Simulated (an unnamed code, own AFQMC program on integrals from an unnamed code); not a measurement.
# SiGeH₂ (singlet): quantum Monte Carlo beside coupled cluster at distance Ge2–H4 = 5.331 Å, cc-pVDZ, part 2 of 2

unnamed code, Gaussian basis, and an in-house AFQMC program on its integrals; all values are calculated; cc-pVDZ, frozen cores.

### Step 12. CCSD(T) on UHF

in.yaml reads:

```yaml
crystal:
  periodic: [false, false, false]
  atoms:
    - {symbol: Si, position_ang: [0.000000, -0.016549, 1.601026]}
    - {symbol: Ge, position_ang: [0.000000, -0.036481, -0.549567]}
    - {symbol: H, position_ang: [0.000000, 1.314004, 0.557560]}
    - {symbol: H, position_ang: [0.000000, 1.776179, -5.562931]}
basis:
  gaussian: {orbitals: cc-pVDZ}
magnetization: {spin_polarized: true, initial_magnetization: 0}
correlation: {method: ccsd_t, electrons: outside_noble_gas, hamiltonian_folder: ham}
```

Command:

```bash
$ dft run in.yaml --threads 1 --pin off --events-out ev --progress --plain --max-ram 1382MiB
```

The log of the run, cut to the lines that bear on the results:

```text
Functional definition: HF
  name "HF"
  cite "Fock, Z. Phys. 61, 126 (1930) doi:10.1007/BF01340294"
  parent pbe
[...]
599 factors; integrals over basis functions are off by at most 1.3e-3 eV
[...]
mean field -64362.03762610 eV, -2365.2612566030 hartree, gradient 7.7e-11 eV, S^2 1.008590; 29 other end points of the search recorded, 0 dependent functions left out
determinant -64362.03762610 eV, -2365.2612566030 hartree, with singles and doubles -64366.91570500 eV, -2365.4405226962 hartree
determinant -64361.90832596 eV, -2365.2565049106 hartree, with singles and doubles -64367.01186304 eV, -2365.4440564390 hartree
determinant -64361.89655836 eV, -2365.2560724594 hartree, with singles and doubles -64367.01289039 eV, -2365.4440941936 hartree
determinant -64361.85313333 eV, -2365.2544766190 hartree, with singles and doubles -64367.03177389 eV, -2365.4447881493 hartree
[...]
determinant -64361.90832596 eV, -2365.2565049106 hartree, with singles and doubles -64367.01865815 eV, -2365.4443061548 hartree
determinant -64361.89655836 eV, -2365.2560724594 hartree, with singles and doubles -64367.01935689 eV, -2365.4443318331 hartree
determinant -64361.85313333 eV, -2365.2544766190 hartree, with singles and doubles -64367.03183276 eV, -2365.4447903129 hartree
[...]
19 core orbitals not correlated: weight in the atoms' cores, before any rotation towards them, 0.999 or more for the frozen orbitals, at most 0.001 for the correlated occupied ones
reference -64361.85313335 eV, -2365.2544766198 hartree; 5, 5 occupied and 31, 31 virtual orbitals, 599 factors
second order -4.38428066 eV of doubles, -0.00000000 eV of singles
cycle   1  -5.17870272 eV  change   -3.3e-6 eV  update   3.5e-5
[...]
cycle   3  -5.17870013 eV  change   -6.7e-7 eV  update   7.2e-6
perturbative correction -0.28272846 eV, -0.0103900792 hartree
Total energy: -64367.31456194 eV, -2365.4551804185 hartree
```

It took 40 s on 1 thread of Arm Neoverse V2, shared host.

From the report: ⟨S²⟩ of the determinant 1.048 (pure singlet: 0.00); correlation -5.4614 eV; T1 0.026; largest double amplitude 0.14. The determinant is far from a pure spin state, so its energy mixes those of several spin states (harmless only where they are near-degenerate, as at dissociation).

This run also writes the integrals to the folder ham.

### Step 13. CCSDT(Q) on UHF

in.yaml, as its differences from that of step 12:

```diff
@@ -10,2 +10,2 @@
 magnetization: {spin_polarized: true, initial_magnetization: 0}
-correlation: {method: ccsd_t, electrons: outside_noble_gas, hamiltonian_folder: ham}
+correlation: {method: ccsdt_q, electrons: outside_noble_gas}
```

Launched as before.

The log of the run, cut to the lines that bear on the results:

```text
Functional definition: HF
  name "HF"
  cite "Fock, Z. Phys. 61, 126 (1930) doi:10.1007/BF01340294"
  parent pbe
[...]
1053 factors; integrals over basis functions are off by at most 1.7e-7 eV
[...]
mean field -64362.03772240 eV, -2365.2612601422 hartree, gradient 1.9e-10 eV, S^2 1.008590; 28 other end points of the search recorded, 0 dependent functions left out
determinant -64362.03772240 eV, -2365.2612601422 hartree, with singles and doubles -64366.91580974 eV, -2365.4405265452 hartree
determinant -64361.90841552 eV, -2365.2565082020 hartree, with singles and doubles -64367.01195698 eV, -2365.4440598913 hartree
determinant -64361.89664925 eV, -2365.2560757996 hartree, with singles and doubles -64367.01298447 eV, -2365.4440976508 hartree
determinant -64361.85322180 eV, -2365.2544798702 hartree, with singles and doubles -64367.03186793 eV, -2365.4447916054 hartree
[...]
determinant -64361.90841552 eV, -2365.2565082020 hartree, with singles and doubles -64367.01875295 eV, -2365.4443096385 hartree
determinant -64361.89664925 eV, -2365.2560757996 hartree, with singles and doubles -64367.01945148 eV, -2365.4443353092 hartree
determinant -64361.85322180 eV, -2365.2544798702 hartree, with singles and doubles -64367.03192700 eV, -2365.4447937758 hartree
19 core orbitals not correlated: weight in the atoms' cores, before any rotation towards them, 0.999 or more for the frozen orbitals, at most 0.001 for the correlated occupied ones
reference -64361.85322182 eV, -2365.2544798710 hartree; 5, 5 occupied and 31, 31 virtual orbitals, 1053 factors
second order -4.38430863 eV of doubles, -0.00000000 eV of singles
cycle   1  -4.86685882 eV  change   -4.8e-1 eV  update   1.0e-1
[...]
cycle  26  -5.49869381 eV  change   -1.7e-7 eV  update   1.2e-6
perturbative correction -0.02459168 eV, -0.0009037276 hartree
Total energy: -64367.37650731 eV, -2365.4574568690 hartree
```

Wall time 75 s (1 thread of Arm Neoverse V2, shared host); peak memory 0.31 GiB.

From the report: ⟨S²⟩ of the determinant 1.048 (pure singlet: 0.00); correlation -5.5233 eV; T1 0.027; largest double amplitude 0.16. The determinant is far from a pure spin state, so its energy mixes those of several spin states (harmless only where they are near-degenerate, as at dissociation).

### Step 14. Phaseless AFQMC, CISD trial on UHF

It reads the integrals that the CCSD(T) run on this determinant wrote.

Command:

```bash
$ afqmc ham --method phaseless --trial cisd --walkers 60 --populations 1 --least-time 40 --time-step 0.005 --steps-per-block 50 --equilibration-blocks 40 --max-blocks 300 --target-error 0.00076 --factor-cut 1e-05 --start spin_pure --seed 3381 --release-times 0.24,0.51,0.99,1.62,2.4 --release-step 0.03 --release-every 4 --taylor-order 6
```

The log of the run:

```text
orbitals 36  electrons 5 5  factors 260 of 599
reference energy -2365.25447662 Eh
CCSD correlation -0.19031352 Eh in 14 cycles, weight of the determinant in the CISD state 0.8441
energy of the start -2365.442877 Eh
 block  time / (1/Eh)  mean weight  energy / Eh
     1     0.250  0.9995  -2365.440973
     2     0.500  0.9987  -2365.441500
     3     0.750  0.9995  -2365.443041
     4     1.000  0.9999  -2365.445018
     5     1.250  1.0016  -2365.447955
     6     1.500  1.0007  -2365.451236
     7     1.750  1.0005  -2365.453096
     8     2.000  0.9988  -2365.453521
     9     2.250  1.0009  -2365.450147
    10     2.500  1.0003  -2365.457106
    13     3.250  1.0000  -2365.451201
    19     4.750  1.0010  -2365.451393
    25     6.250  0.9992  -2365.451971
    31     7.750  0.9992  -2365.454315
    37     9.250  1.0006  -2365.454526
    43    10.750  0.9974  -2365.456757
    49    12.250  1.0016  -2365.452232
    55    13.750  0.9999  -2365.454370
    61    15.250  0.9995  -2365.455134
    67    16.750  1.0009  -2365.451964
    73    18.250  1.0007  -2365.452859
    79    19.750  1.0002  -2365.453814
    85    21.250  1.0007  -2365.451340
    91    22.750  0.9993  -2365.465769
    97    24.250  1.0013  -2365.473821
   103    25.750  1.0005  -2365.456225
   109    27.250  0.9993  -2365.457623
   115    28.750  1.0011  -2365.461857
   121    30.250  0.9992  -2365.463889
   127    31.750  1.0004  -2365.453128
   133    33.250  0.9993  -2365.456792
   139    34.750  1.0004  -2365.451961
   145    36.250  0.9996  -2365.456444
   151    37.750  0.9994  -2365.449935
   157    39.250  0.9989  -2365.456532
   163    40.750  1.0004  -2365.454167
   169    42.250  1.0004  -2365.453396
   175    43.750  1.0023  -2365.465241
   181    45.250  0.9999  -2365.452629
   187    46.750  1.0010  -2365.453485
   193    48.250  1.0023  -2365.449096
   199    49.750  1.0010  -2365.448161
   205    51.250  1.0011  -2365.460247
   211    52.750  0.9997  -2365.464694
   217    54.250  0.9987  -2365.457793
   223    55.750  0.9999  -2365.452580
   229    57.250  1.0001  -2365.454890
   235    58.750  0.9996  -2365.453665
   241    60.250  0.9991  -2365.474383
   247    61.750  1.0003  -2365.458498
   253    63.250  0.9998  -2365.452491
   259    64.750  0.9998  -2365.458363
   265    66.250  0.9964  -2365.456369
blocks merged  error / Eh  count
     1  0.000362  230
     2  0.000482  115
     4  0.000632  57
     8  0.000719  28
    16  0.000762  14
released: time / (1/Eh)  energy / Eh  error  mean overlap
  0.24  -2365.456341  0.000727  0.9892
  0.51  -2365.456330  0.000648  0.9920
  0.99  -2365.456449  0.000526  0.9968
  1.62  -2365.457540  0.000582  1.0012
  2.40  -2365.458083  0.000620  0.9694
energy -2365.455799 +/- 0.000719 Eh
```

Energy -64367.3314 ± 0.0196 eV. Caveats: constraint bias not in the error.

### Step 15. All levels side by side

On the RHF determinant, counted from CCSDT(Q) (a yardstick, not exact):

| level | energy (eV) | from CCSDT(Q) (meV) | statistical error (meV) |
| --- | --- | --- | --- |
| HF | -64357.1030 | +10317.3 |  |
| MP2 | -64365.9526 | +1467.7 |  |
| CCSD | -64366.4053 | +1015.0 |  |
| CCSD(T) | -64367.8549 | -434.6 |  |
| CCSDT(Q) | -64367.4203 | 0.0 |  |
| Phaseless AFQMC, CISD trial, step 0.005, 60 walkers | -64366.9603 | +460.0 | 44.8 |

On the UHF determinant, counted from CCSDT(Q) (a yardstick, not exact):

| level | energy (eV) | from CCSDT(Q) (meV) | statistical error (meV) |
| --- | --- | --- | --- |
| HF | -64361.8531 | +5523.4 |  |
| MP2 | -64366.2374 | +1139.1 |  |
| CCSD | -64367.0318 | +344.7 |  |
| CCSD(T) | -64367.3146 | +61.9 |  |
| CCSDT(Q) | -64367.3765 | 0.0 |  |
| Phaseless AFQMC, CISD trial, step 0.005, 60 walkers | -64367.3314 | +45.1 | 19.6 |

The functionals' totals stand on their own zeros and serve differences with other points: PBE -64409.842 eV; r2SCAN -64421.237 eV; PBE0 -64411.898 eV; B3LYP -64424.140 eV; wB97M-V -64418.384 eV; B2PLYP -64407.345 eV.

### Step 16. Summary of results

What follows sums up all 2 parts.

| quantity | value |
| --- | --- |
| CCSD(T) on RHF from CCSDT(Q) | -434.6 meV |
| Phaseless AFQMC, CISD trial on RHF from CCSDT(Q) | +460.0 ± 44.8 meV |
| CCSD(T) on UHF from CCSDT(Q) | +61.9 meV |
| Phaseless AFQMC, CISD trial on UHF from CCSDT(Q) | +45.1 ± 19.6 meV |

What this shows: On RHF the phaseless walk with the CISD trial lies +460.0 meV from CCSDT(Q), 10 times its error bar. On UHF the phaseless walk with the CISD trial lies +45.1 meV from CCSDT(Q), within three error bars. Error bars are statistical and leave out the constraint, the time step and what remains of the start.
